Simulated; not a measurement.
# Si7Ge: symmetry broken, then relaxed, part 3 of 4

Aim: for Si7Ge, break the symmetry and see whether a relaxation comes back.

DFT r2SCAN, scalar-relativistic, plane waves, PAW.

**6. The undisturbed cell**

The input, input.yaml:

```yaml
crystal:
  lattice:
    - [-5.4679684304, 0.0, -5.4679684304]
    - [0.0, -5.4679684304, -5.4679684304]
    - [-5.4679684304, -5.4679684304, 0.0]
  atoms:
    - { symbol: Si, position: [0.3737846209, 0.3737846209, 0.3737846209] }
    - { symbol: Si, position: [0.8737846209, 0.8737846209, 0.8737846209] }
    - { symbol: Si, position: [0.0, 0.5, 0.0] }
    - { symbol: Si, position: [0.5, 0.0, 0.5] }
    - { symbol: Si, position: [0.0, 0.0, 0.5] }
    - { symbol: Si, position: [0.5, 0.5, 0.0] }
    - { symbol: Si, position: [0.5, 0.0, 0.0] }
    - { symbol: Si, position: [0.0, 0.5, 0.5] }
    - { symbol: Si, position: [0.8786461373, 0.3737846209, 0.3737846209] }
    - { symbol: Si, position: [0.3786461373, 0.8737846209, 0.8737846209] }
    - { symbol: Si, position: [0.3737846209, 0.3737846209, 0.8786461373] }
    - { symbol: Si, position: [0.8737846209, 0.8737846209, 0.3786461373] }
    - { symbol: Si, position: [0.3737846209, 0.8786461373, 0.3737846209] }
    - { symbol: Si, position: [0.8737846209, 0.3786461373, 0.8737846209] }
    - { symbol: Ge, position: [0.5, 0.5, 0.5] }
    - { symbol: Ge, position: [1.0, 1.0, 0.0] }
basis:
  ecutwfc: 500
kpoints:
  mp_grid: { grid: [4, 4, 4] }
hamiltonian:
  xc: r2scan
scf:
  occupations: { method: gaussian, width: 0.05 }
output:
  forces: true
  stress: true
  eigenvalues: true
  write_density: true
  write_potential: true
  elf: true
  volumetric_format: npy
```

On the command line:

```bash
> dft run input.yaml --threads 2 --pin off --max-ram 5120MiB --backend cpu --events-out ev --progress --plain --runs-dir out
```

The program printed:

```text
Warning: RAYON_NUM_THREADS=2 ignored (pool sized by the plan → 2); use --threads N
Engine: dft, aarch64-unknown-linux-gnu
Pseudopotentials: kind: paw
Pseudopotential: Si, paw, valence charge 4, recommended cutoff 500 eV (meta_gga), Si.paw
Pseudopotential: Ge, paw, valence charge 14, recommended cutoff 500 eV (meta_gga), Ge.paw
Functional definition: r2SCAN
  parameter k0 = 0.174
  parameter k1 = 0.065
  parameter a1 = 4.9479
  exchange = r2scan_x(k0 = k0, k1 = k1, a1 = a1)
  correlation = r2scan_c
Crystal: 16 atoms, lattice volume = 326.970 Å³
Basis set: ecut = 500 eV, 8363 PW (Γ), exchange–correlation on 240×240×240 points (64 copies of the dense FFT grid, shifted against one another)
Bands: 58, of which v1, the nominal top of the filled ones, is band 42 counted from 1 (41 counted from 0)
Symmetry: 48 space group operations
Space group: P-43m (ITA 215), of the structure as read, at distance tolerance 6.9e-5 Å
k-points: 8 of 64 (time reversal used)
Non-local potential: Si, projectors of the file, l = 0: 2, l = 1: 2, l = 2: 2
Non-local potential: Ge, projectors of the file, l = 0: 2, l = 1: 2, l = 2: 3, l = 3: 1
PAW form: soft (Blöchl's): semilocal exchange-correlation on the pseudo side does not see the compensation charge
PAW frozen core: Si, regenerated for the run's functional (the file was generated under x = pbe(κ = 0.804, μ = 0.2195149727645171), c = pbe(β = 0.06672455060314922))
PAW frozen core: Ge, regenerated for the run's functional (the file was generated under x = pbe(κ = 0.804, μ = 0.2195149727645171), c = pbe(β = 0.06672455060314922))
PAW one-centre angular grid: Si, 302 points (default); XC on 160 Gauss nodes
PAW one-centre angular grid: Ge, 590 points (default); XC on 160 Gauss nodes
Initial density: superposition of atomic densities (neutral atoms: chi_scale 0, normalization atom), corrected by the library's trained network
Initial wavefunctions: pseudopotential atomic-orbital guess
Functional: x = r2scan, c = r2scan; τ floored in thin density (d = 2e-4 eV/Å³)
SCF iter   1: F=—  HF=-17552.548395 eV  |F-HF|=—  |Δ(HF+E_count)|=         —  Δρ=4.00e-3  dr2=5.66e-2  dr2_τ=8.87e-2  ethr=1.77e-3  ⟨swp⟩=8.2  Hψ=2288  notcnv=0  defer=7
preconditioner: auto → Resta (q_TF=auto, 2.175 Å⁻¹)  ε∞=4.8  [insulator: Δε(μ)=0.562 eV  Ē_g=8.450 eV  σ=0.050 eV  W_gap=1.00  n_scr=58 (ndim 8)  ℏωp=16.4 eV  f_vac=0.000  D(μ)=0.00/eV (n_scr^D=0)  ε∞_Penn≈4.8]
SCF iter   2: F=—  HF=-17552.655726 eV  |F-HF|=—  |Δ(HF+E_count)|=   1.07e-1  Δρ=2.14e-3  dr2=1.25e-2  dr2_τ=8.22e-5  ethr=6.74e-5  ⟨swp⟩=2.4  Hψ=933  notcnv=0  defer=71
SCF iter   3: F=—  HF=-17552.653802 eV  |F-HF|=—  |Δ(HF+E_count)|=   1.92e-3  Δρ=1.15e-3  dr2=3.26e-3  dr2_τ=2.80e-5  ethr=1.49e-5  ⟨swp⟩=2.0  Hψ=473  notcnv=0  defer=71
SCF iter   4: F=—  HF=-17552.653173 eV  |F-HF|=—  |Δ(HF+E_count)|=   6.28e-4  Δρ=1.05e-4  dr2=2.89e-5  dr2_τ=5.66e-7  ethr=3.88e-6  ⟨swp⟩=2.5  Hψ=594  notcnv=0  defer=71
SCF iter   5: F=—  HF=-17552.653293 eV  |F-HF|=—  |Δ(HF+E_count)|=   1.20e-4  Δρ=2.50e-5  dr2=2.27e-6  dr2_τ=1.93e-8  ethr=3.43e-8  ⟨swp⟩=2.0  Hψ=713  notcnv=0  defer=71
SCF iter   6: F=-17552.653294 eV  HF=-17552.653294 eV  |F-HF|=6.28e-9  |Δ(HF+E_count)|=   6.88e-7  Δρ=4.33e-6  dr2=9.04e-8  dr2_τ=9.10e-10  ethr=1.19e-10  ⟨swp⟩=14.2  Hψ=3784  notcnv=0
SCF 1 converged in 6 iterations: F = -17552.653294 eV  dr2 = 9.04e-8
SCF converged after 6 iterations
Free energy (F): -17552.653294 eV
Harris-Foulkes:  -17552.653294 eV  (|F-HF|=6.28e-9)
Internal energy: -17552.653294 eV  (E = F + TS)
E sigma→0 (E₀):  -17552.653294 eV
Fermi energy:    6.707522 eV
--- Per-component energies (eV) ---
  E_band       = -297.909028
  E_kinetic    = 788.112814
  E_local      = -6437.908909  (includes V_loc(G=0)·N_el)
  E_nonlocal   = 1190.516841
  E_hartree    = 2823.497032
  E_xc         = -859.551454
  E_vxc        = -832.599439  (∫ρ·V_xc dr)
  E_paw        = -11342.068309  (= ΣΔE_a)
  E_vpaw       = -687.888243  (= ΣTr[D̂ρ^β])
  E_aug_tail   = 0.000071  (compensation charges beyond the density's cutoff)
  E_vtau       = 34.866768  (kinetic-family band-sum trace: ∫τ·v_τ [+ j·A + Jᵃ·Aᵃ] dr)
  E_ewald      = -3712.009785
  E_core_change = -3.241593  (= ΣΔE_core)
  E_smearing   = -0.000000  (= −TS)
  E_closure    = -0.000000  (closes the sum)
  Σ components = -17552.653294   (vs F -17552.653294, Δ=0.00e0)
--- Forces (eV/Å), atoms counted from 1 ---
  atom   1  Si     0.00111742     0.00111742     0.00111742
  atom   2  Si     0.00111742     0.00111742     0.00111742
  atom   3  Si     0.00000000    -0.00000000     0.00000000
  atom   4  Si     0.00000000    -0.00000000     0.00000000
  atom   5  Si     0.00000000    -0.00000000     0.00000000
  atom   6  Si     0.00000000     0.00000000     0.00000000
  atom   7  Si     0.00000000    -0.00000000     0.00000000
  atom   8  Si     0.00000000    -0.00000000     0.00000000
  atom   9  Si    -0.00111742     0.00111742    -0.00111742
  atom  10  Si    -0.00111742     0.00111742    -0.00111742
  atom  11  Si    -0.00111742    -0.00111742     0.00111742
  atom  12  Si    -0.00111742    -0.00111742     0.00111742
  atom  13  Si     0.00111742    -0.00111742    -0.00111742
  atom  14  Si     0.00111742    -0.00111742    -0.00111742
  atom  15  Ge     0.00000000    -0.00000000     0.00000000
  atom  16  Ge     0.00000000    -0.00000000     0.00000000
  max |Σ_I F_I| component: 7.34e-17 eV/Å
--- Stress (GPa, compression-positive) ---
        0.029300      -0.000000       0.000000
        0.000000       0.029300       0.000000
       -0.000000       0.000000       0.029300
  P = ⅓ Tr σ = 0.0293 GPa (0.293 kbar)
--- Band table (eV; the first three rows and the last of 8) ---
  k-point 0: bands = ["-18.3089", "-18.3089", "-18.3089", "-18.3087", "-18.3087", "-18.3087", "-18.2785", "-18.2785", "-18.2783", "-18.2783", "-6.1997", "-4.1207", "-3.6758", "-3.6758", "-3.6758", "-2.3404", "-1.7875", "-1.7875", "-1.7617", "-1.7617", "-1.7617", "-1.1113", "-0.8284", "-0.8284", "-0.8284", "3.3559", "3.3559", "3.3559", "3.4055", "3.4055", "3.4055", "5.0080", "5.0080", "5.0608", "5.0608", "5.0608", "5.2421", "5.2421", "5.2421", "6.4109", "6.4109", "6.4109", "6.9995", "7.3902", "7.3902", "7.3902", "7.4618", "7.4618", "7.7405", "8.2137", "8.2137", "8.2137", "9.1610", "9.1610", "9.1610", "9.8783", "9.8809", "9.8809"]
  k-point 1: bands = ["-18.3088", "-18.3088", "-18.3088", "-18.3087", "-18.3087", "-18.3087", "-18.2784", "-18.2784", "-18.2783", "-18.2783", "-5.9889", "-4.4921", "-3.8590", "-3.5838", "-3.5838", "-2.9872", "-2.6663", "-2.6663", "-0.9857", "-0.8426", "-0.7414", "-0.7414", "-0.6045", "-0.6045", "0.1694", "2.8079", "2.8079", "2.8174", "3.5316", "3.5743", "3.5743", "3.9804", "3.9804", "4.0444", "4.6887", "4.7229", "4.7510", "4.7510", "5.2559", "5.2559", "6.1053", "6.1053", "7.3585", "7.6015", "7.6015", "8.2007", "8.5101", "8.6318", "8.6845", "8.6845", "8.8990", "8.8990", "9.1245", "9.6178", "9.6178", "10.1004", "10.1004", "10.2161"]
  k-point 2: bands = ["-18.3088", "-18.3088", "-18.3088", "-18.3088", "-18.3088", "-18.3088", "-18.2784", "-18.2784", "-18.2784", "-18.2784", "-5.3769", "-5.3769", "-3.5745", "-3.5745", "-3.2677", "-3.2677", "-3.2677", "-3.2677", "-0.5135", "-0.5135", "-0.2495", "-0.2495", "-0.2495", "-0.2495", "2.2585", "2.2585", "2.7109", "2.7109", "2.7109", "2.7109", "2.7464", "2.7464", "4.0261", "4.0261", "4.0820", "4.0820", "4.0820", "4.0820", "5.5992", "5.5992", "5.5992", "5.5992", "8.0080", "8.0080", "8.2325", "8.2325", "8.2325", "8.2325", "8.5886", "8.5886", "10.1728", "10.1728", "10.1728", "10.1728", "11.1868", "11.1868", "11.2397", "11.2397"]
  k-point 7: bands = ["-18.3088", "-18.3088", "-18.3088", "-18.3088", "-18.3088", "-18.3088", "-18.2784", "-18.2784", "-18.2783", "-18.2783", "-4.9241", "-4.9241", "-4.7202", "-4.7202", "-3.0467", "-3.0467", "-2.8596", "-2.8596", "-0.6363", "-0.6363", "-0.4688", "-0.4688", "1.7754", "1.7754", "1.9082", "1.9082", "2.0108", "2.0108", "2.0541", "2.0541", "3.5270", "3.5270", "3.6082", "3.6082", "3.6763", "3.6763", "3.7247", "3.7247", "4.8700", "4.8700", "4.9271", "4.9271", "8.9769", "8.9769", "9.1545", "9.1545", "9.5171", "9.5171", "9.5623", "9.5623", "10.4546", "10.4546", "10.6390", "10.6390", "10.9474", "10.9474", "11.0240", "11.0240"]
```

Run time: 18 s. Hardware: 2 threads of Arm Neoverse V2, shared host; peak memory 1.4 GiB.

Density in a lattice plane of the grid's cell (edges 7.73 and 7.73 Å, at 0.000 of the third edge), which holds Si and Ge.

Ten even steps from ' ' (0.03 e/Å³) to '@' (56.75 e/Å³):
```
::::                                            
                                                
                                                
                                                
                                                
                                                
                                                
                                                
                                                
                                                
                                                
                                                
                                                
                                                
                                                
                                                
                                                
                                                
::                                            ::
@@--                                          --
```
Columns run along the first of these edges and rows up along the second, over one cell in 24 and 20 even steps from the bottom left corner. Atoms in the plane (fractional): Si at (0.50, 0.50), Si at (0.00, 0.50), Si at (0.50, 0.00), Ge at (0.00, 0.00).

ELF in the same plane.

Values, 12 rows by 12 columns:
```
0.24 0.26 0.73 0.74 0.75 0.92 0.55 0.56 0.92 0.76 0.74 0.72
0.64 0.39 0.64 0.74 0.42 0.75 0.76 0.51 0.77 0.75 0.44 0.74
0.47 0.17 0.18 0.46 0.75 0.76 0.49 0.19 0.19 0.48 0.75 0.76
0.77 0.18 0.02 0.18 0.77 0.93 0.77 0.19 0.02 0.19 0.77 0.92
0.55 0.49 0.19 0.19 0.51 0.56 0.55 0.50 0.19 0.19 0.51 0.56
0.53 0.54 0.76 0.49 0.77 0.55 0.48 0.55 0.77 0.49 0.76 0.55
0.55 0.55 0.92 0.76 0.76 0.92 0.55 0.56 0.93 0.76 0.75 0.92
0.77 0.51 0.77 0.76 0.37 0.76 0.77 0.51 0.77 0.75 0.42 0.75
0.47 0.18 0.19 0.48 0.76 0.76 0.49 0.19 0.18 0.46 0.74 0.74
0.64 0.18 0.03 0.19 0.77 0.92 0.76 0.19 0.02 0.18 0.64 0.73
0.24 0.38 0.18 0.18 0.51 0.55 0.54 0.49 0.18 0.17 0.39 0.26
0.21 0.24 0.64 0.47 0.77 0.55 0.53 0.55 0.77 0.47 0.64 0.24
```
Columns run along the first of these edges and rows up along the second, over one cell in 12 and 12 even steps from the bottom left corner. Atoms in the plane (fractional): Si at (0.50, 0.50), Si at (0.00, 0.50), Si at (0.50, 0.00), Ge at (0.00, 0.00).

Both are smooth fields of the valence electrons: close to the nuclei they are not physical.

Maxima of ELF outside the ion cores: 0.96 on the Si–Si line, 1.1 Å from Si; 0.93 on the Si–Ge line, 0.9 Å from Si.

The cell is repeated 2 times, 16 atoms in all. Reference values: F = -17552.6533 eV; pressure 0.03 GPa; largest force 0.002 eV/Å; gap on the mesh 0.59 eV.

**7. The disturbance**

Cell sheared at random, sigma 0.01, atoms nudged by 0.01 Å. Displacements in the unstrained cell, with the mean shift removed:

```
atom  ux (Å)  uy (Å)  uz (Å)
 Si1   0.003   0.013  -0.013
 Si2  -0.003   0.018   0.000
 Si3  -0.003  -0.002   0.007
 Si4   0.001   0.000  -0.004
 Si5  -0.014   0.009  -0.005
 Si6   0.005  -0.015  -0.014
 Si7  -0.002   0.003   0.011
 Si8   0.009  -0.004   0.012
 Si9   0.025   0.004   0.004
Si10  -0.006  -0.021  -0.001
Si11  -0.006   0.000   0.011
Si12   0.004   0.015   0.005
Si13  -0.017  -0.004   0.013
Si14   0.010  -0.016  -0.030
Ge15  -0.013  -0.008   0.012
Ge16   0.007   0.008  -0.007
```

Strain (xx, yy, zz, yz, xz, xy; engineering shear): (-0.0088, 0.0005, 0.0082, -0.0392, -0.0251, 0.0140).

**8. Single point of the disturbed structure**

The input, input.yaml:

```yaml
crystal:
  lattice:
    - [-5.3513135046, 0.0687827237, -5.4443700715]
    - [0.0304304955, -5.3637741108, -5.4060178433]
    - [-5.4582799265, -5.509092761, 0.1757491456]
  atoms:
    - { symbol: Si, position: [0.3759290125, 0.37407499, 0.3711501201] }
    - { symbol: Si, position: [0.8756674945, 0.8719063532, 0.8724589924] }
    - { symbol: Si, position: [-0.0005122628, 0.4992496318, 0.0010926582] }
    - { symbol: Si, position: [0.5002459098, 0.0004827219, 0.4995320876] }
    - { symbol: Si, position: [0.0025756314, -0.0016815846, 0.4999842981] }
    - { symbol: Si, position: [0.4994022403, 0.5032180281, -0.000385661] }
    - { symbol: Si, position: [0.4994916352, -0.0014580371, 0.0008281327] }
    - { symbol: Si, position: [-0.0022755172, 0.4999958198, 0.5006529202] }
    - { symbol: Si, position: [0.8763632082, 0.3752839095, 0.3714641617] }
    - { symbol: Si, position: [0.3774091869, 0.8752765774, 0.8761413548] }
    - { symbol: Si, position: [0.3732965496, 0.3722038033, 0.8803121425] }
    - { symbol: Si, position: [0.8743118381, 0.8724232121, 0.3773021658] }
    - { symbol: Si, position: [0.3737584566, 0.8762611921, 0.3769227002] }
    - { symbol: Si, position: [0.8741667538, 0.3837756255, 0.8715802137] }
    - { symbol: Ge, position: [0.4993378285, 0.4984566708, 0.5030224484] }
    - { symbol: Ge, position: [1.0008320347, 1.000531086, -0.0020587354] }
basis:
  ecutwfc: 500
kpoints:
  mp_grid: { grid: [4, 4, 4] }
hamiltonian:
  xc: r2scan
scf:
  occupations: { method: gaussian, width: 0.05 }
output:
  forces: true
  stress: true
  eigenvalues: true
```

On the command line:

```bash
> dft run input.yaml --threads 2 --pin off --max-ram 5120MiB --backend cpu --events-out ev --progress --plain --runs-dir out
```

The program printed, shortened:

```text
Warning: RAYON_NUM_THREADS=2 ignored (pool sized by the plan → 2); use --threads N
[...]
[... 4 set-up lines as earlier in the session ...]
[...]
Crystal: 16 atoms, lattice volume = 326.755 Å³
[...]
  atom   5  Si    -0.00733338    -0.23001507     0.18408255
  atom   6  Si    -0.34365166     0.01968350     0.16238989
  atom   7  Si    -0.61377288    -0.32466102    -0.07466416
  atom   8  Si    -0.36661899     0.07737421    -0.12119215
[...]
--- Stress (GPa, compression-positive) ---
        1.175003      -1.199580       2.495836
       -1.199580       0.271624       3.944199
        2.495836       3.944199      -0.533677
  P = ⅓ Tr σ = 0.3043 GPa (3.043 kbar)
--- Band table (eV; the first three rows and the last of 36) ---
[...]
```

Wall time 66 s (2 threads of Arm Neoverse V2, shared host); peak memory 1.6 GiB.

[end of part 3 of 4]
